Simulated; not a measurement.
# Si: Cu on a Si site

What does Cu on a Si site do to the electrons of Si (P6_3/mmc host)? The defect is relaxed in a supercell and its densities are compared with the perfect crystal's.

Method: DFT PBE, scalar-relativistic, plane waves, PAW.

## 1. The system as given

Symmetry: P6_3/mmc, No. 194, hexagonal system. The conventional cell has a = 3.795 Å, b = 3.795 Å, c = 12.710 Å, α = 90.00°, β = 90.00°, γ = 120.00°. Around Si (site symmetry 3m) lie 4 Si at 2.33 to 2.38 Å.

As a file:

```cif
data_structure
_symmetry_space_group_name_H-M 'P6_3/mmc'
_symmetry_Int_Tables_number 194
_cell_length_a 3.7948
_cell_length_b 3.7948
_cell_length_c 12.7099
_cell_angle_alpha 90.000
_cell_angle_beta 90.000
_cell_angle_gamma 120.000
_cell_volume 158.51
loop_
_atom_site_label
_atom_site_type_symbol
_atom_site_symmetry_multiplicity
_atom_site_Wyckoff_symbol
_atom_site_fract_x
_atom_site_fract_y
_atom_site_fract_z
_atom_site_occupancy
Si1 Si 4 e 0.00000 0.00000 0.90620 1
Si2 Si 4 f 0.33333 0.66667 0.84370 1
```

The runs take a perfect supercell of 32 atoms; the defect goes to fractional position (0.000, 0.000, 0.406).

## 2. The perfect supercell

input.yaml

```yaml
crystal:
  lattice:
    - [7.5896, 0.0, 0.0]
    - [-3.7948, 6.572786, 0.0]
    - [0.0, 0.0, 12.7099]
  atoms:
    - { symbol: Si, position: [0.0, 0.0, 0.4062] }
    - { symbol: Si, position: [0.0, 0.5, 0.4062] }
    - { symbol: Si, position: [0.5, 0.0, 0.4062] }
    - { symbol: Si, position: [0.5, 0.5, 0.4062] }
    - { symbol: Si, position: [0.0, 0.0, 0.9062] }
    - { symbol: Si, position: [0.0, 0.5, 0.9062] }
    - { symbol: Si, position: [0.5, 0.0, 0.9062] }
    - { symbol: Si, position: [0.5, 0.5, 0.9062] }
    - { symbol: Si, position: [0.0, 0.0, 0.0938] }
    - { symbol: Si, position: [0.0, 0.5, 0.0938] }
    - { symbol: Si, position: [0.5, 0.0, 0.0938] }
    - { symbol: Si, position: [0.5, 0.5, 0.0938] }
    - { symbol: Si, position: [0.0, 0.0, 0.5938] }
    - { symbol: Si, position: [0.0, 0.5, 0.5938] }
    - { symbol: Si, position: [0.5, 0.0, 0.5938] }
    - { symbol: Si, position: [0.5, 0.5, 0.5938] }
    - { symbol: Si, position: [0.166667, 0.333333, 0.3437] }
    - { symbol: Si, position: [0.166667, 0.833333, 0.3437] }
    - { symbol: Si, position: [0.666667, 0.333333, 0.3437] }
    - { symbol: Si, position: [0.666667, 0.833333, 0.3437] }
    - { symbol: Si, position: [0.333333, 0.166667, 0.8437] }
    - { symbol: Si, position: [0.333333, 0.666667, 0.8437] }
    - { symbol: Si, position: [0.833333, 0.166667, 0.8437] }
    - { symbol: Si, position: [0.833333, 0.666667, 0.8437] }
    - { symbol: Si, position: [0.166667, 0.333333, 0.1563] }
    - { symbol: Si, position: [0.166667, 0.833333, 0.1563] }
    - { symbol: Si, position: [0.666667, 0.333333, 0.1563] }
    - { symbol: Si, position: [0.666667, 0.833333, 0.1563] }
    - { symbol: Si, position: [0.333333, 0.166667, 0.6563] }
    - { symbol: Si, position: [0.333333, 0.666667, 0.6563] }
    - { symbol: Si, position: [0.833333, 0.166667, 0.6563] }
    - { symbol: Si, position: [0.833333, 0.666667, 0.6563] }
basis:
  ecutwfc: 420
  fft_grid_basis: typed
kpoints:
  mp_grid: { grid: [3, 3, 1] }
hamiltonian:
  xc: pbe
  pseudopotentials: { kind: paw }
scf:
  occupations: { method: gaussian, width: 0.05 }
output:
  forces: true
  stress: false
  eigenvalues: true
  bader: false
  write_density: true
  volumetric_format: npy
```

On the command line:

```bash
$ dft run input.yaml --threads 4 --pin off --max-ram 10240MiB --backend cpu --events-out ev --progress --plain --runs-dir out
```

The log of the run (excerpt; [...] marks lines left out):

```text
Warning: the atoms were moved onto the symmetric positions of the space group found under crystal.symmetry.tolerance 1.0e-5 (fractional; no operation is sought that the atoms, as they stand in a round, miss by more than twice it, and no atom is moved by as much as it), and the run uses [...]
Warning: RAYON_NUM_THREADS=4 ignored (pool sized by the plan → 4); use --threads N
[...]
Pseudopotentials: kind: paw
Pseudopotential: Si, paw, valence charge 4, recommended cutoff 420 eV (normal), Si.paw
Functional definition: PBE
[...]
Crystal: 32 atoms, lattice volume = 634.031 Å³
Basis set: ecut = 420 eV, 12427 PW (Γ), exchange–correlation on 108×108×180 points (8 copies of the dense FFT grid, shifted against one another)
Bands: 96, of which v1, the nominal top of the filled ones, is band 64 counted from 1 (63 counted from 0)
Symmetry: 96 space group operations
[...]
k-points: 3 of 9
[...]
SCF iter   1: F=—  HF=-20345.171986 eV  |F-HF|=—  |Δ(HF+E_count)|=         —  Δρ=1.22e-3  dr2=1.93e-2  ethr=1.77e-3  ⟨swp⟩=6.7  Hψ=1359  notcnv=0  defer=10
[...]
SCF iter   6: F=-20345.176072 eV  HF=-20345.176072 eV  |F-HF|=5.98e-9  |Δ(HF+E_count)|=   9.32e-7  Δρ=1.34e-6  dr2=1.14e-8  ethr=7.81e-11  ⟨swp⟩=11.0  Hψ=1083  notcnv=0
[...]
SCF converged after 6 iterations
Free energy (F): -20345.176072 eV
[...]
E sigma→0 (E₀):  -20345.176072 eV
Fermi energy:    6.765511 eV
[...]
--- Forces (eV/Å), atoms counted from 1 ---
  atom   1  Si     0.00000000    -0.00000000     0.40611994
  atom   2  Si     0.00000000    -0.00000000     0.40611994
  atom   3  Si     0.00000000    -0.00000000     0.40611994
  atom   4  Si     0.00000000    -0.00000000     0.40611994
  atom   5  Si     0.00000000     0.00000000     0.40611994
  atom   6  Si    -0.00000000     0.00000000     0.40611994
  atom   7  Si     0.00000000     0.00000000     0.40611994
  atom   8  Si     0.00000000     0.00000000     0.40611994
[...]
--- Band table (eV) ---
[...]
```

It took 2 s on 4 threads of Arm Neoverse V2, shared host; peak memory 1.3 GiB.

## 3. Relaxing the defect cell


Edit input.yaml of step 2 so:

```diff
@@ -6,3 +6,3 @@
   atoms:
-    - { symbol: Si, position: [0.0, 0.0, 0.4062] }
+    - { symbol: Cu, position: [0.0031053678, -0.0126128908, 0.4035363352], spin: 0.5 }
     - { symbol: Si, position: [0.0, 0.5, 0.4062] }
@@ -18,3 +18,3 @@
     - { symbol: Si, position: [0.5, 0.5, 0.0938] }
-    - { symbol: Si, position: [0.0, 0.0, 0.5938] }
+    - { symbol: Si, position: [-0.0003138243, 0.0058110883, 0.5972630858], spin: 0.5 }
     - { symbol: Si, position: [0.0, 0.5, 0.5938] }
@@ -22,6 +22,6 @@
     - { symbol: Si, position: [0.5, 0.5, 0.5938] }
-    - { symbol: Si, position: [0.166667, 0.333333, 0.3437] }
-    - { symbol: Si, position: [0.166667, 0.833333, 0.3437] }
+    - { symbol: Si, position: [0.1710585783, 0.3380316006, 0.3421271699], spin: 0.5 }
+    - { symbol: Si, position: [0.1689206125, 0.8362999906, 0.3438314657], spin: 0.5 }
     - { symbol: Si, position: [0.666667, 0.333333, 0.3437] }
-    - { symbol: Si, position: [0.666667, 0.833333, 0.3437] }
+    - { symbol: Si, position: [0.6683344205, 0.8387732778, 0.3435294183], spin: 0.5 }
     - { symbol: Si, position: [0.333333, 0.166667, 0.8437] }
@@ -38,2 +38,4 @@
     - { symbol: Si, position: [0.833333, 0.666667, 0.6563] }
+magnetization:
+  spin_polarized: true
 basis:
@@ -51,5 +53,10 @@
   stress: false
-  eigenvalues: true
+  eigenvalues: false
   bader: false
-  write_density: true
+  write_density: false
   volumetric_format: npy
+  populations: true
+relax:
+  adjacent_minimum: "off"
+  max_steps: 30
+  f_tol: 0.05
```

On the command line:

```bash
$ dft run input.yaml --threads 4 --pin off --max-ram 10240MiB --backend cpu --events-out ev --progress --plain --runs-dir out
```

The log of the run (excerpt; [...] marks lines left out):

```text
settings of this run that can trade accuracy for cost: output.eigenvalues: false. Do not mix this run's numbers with those of runs without the same settings; the input reference describes each key
Warning: RAYON_NUM_THREADS=4 ignored (pool sized by the plan → 4); use --threads N
[...]
Pseudopotentials: kind: paw
Pseudopotential: Cu, paw, valence charge 19, recommended cutoff 420 eV (normal), Cu.paw
[...]
    23     Si      3.9641     0.0299
    24     Si      3.9584     0.0281
    25     Si      3.9582     0.0270
    26     Si      3.9666     0.0014
    27     Si      3.9583     0.0277
    28     Si      3.9630     0.0050
    29     Si      3.9626     0.0035
    30     Si      3.9628     0.0049
    31     Si      3.9631     0.0050
  spilling = 0.009361 (of n_electrons = 143.000000)
settings of this run that can trade accuracy for cost: output.eigenvalues: false. Do not mix this run's numbers with those of runs without the same settings; the input reference describes each key
```

Run time: 83 s. Hardware: 4 threads of Arm Neoverse V2, shared host; peak memory 1.8 GiB.

```csv
step,energy from step 1 (eV),largest force component (eV/Å)
1,0.000,0.876
2,-0.184,0.463
3,-0.229,0.031
4,-0.229,0.031
```

(Part 1 of 3 ends here.)
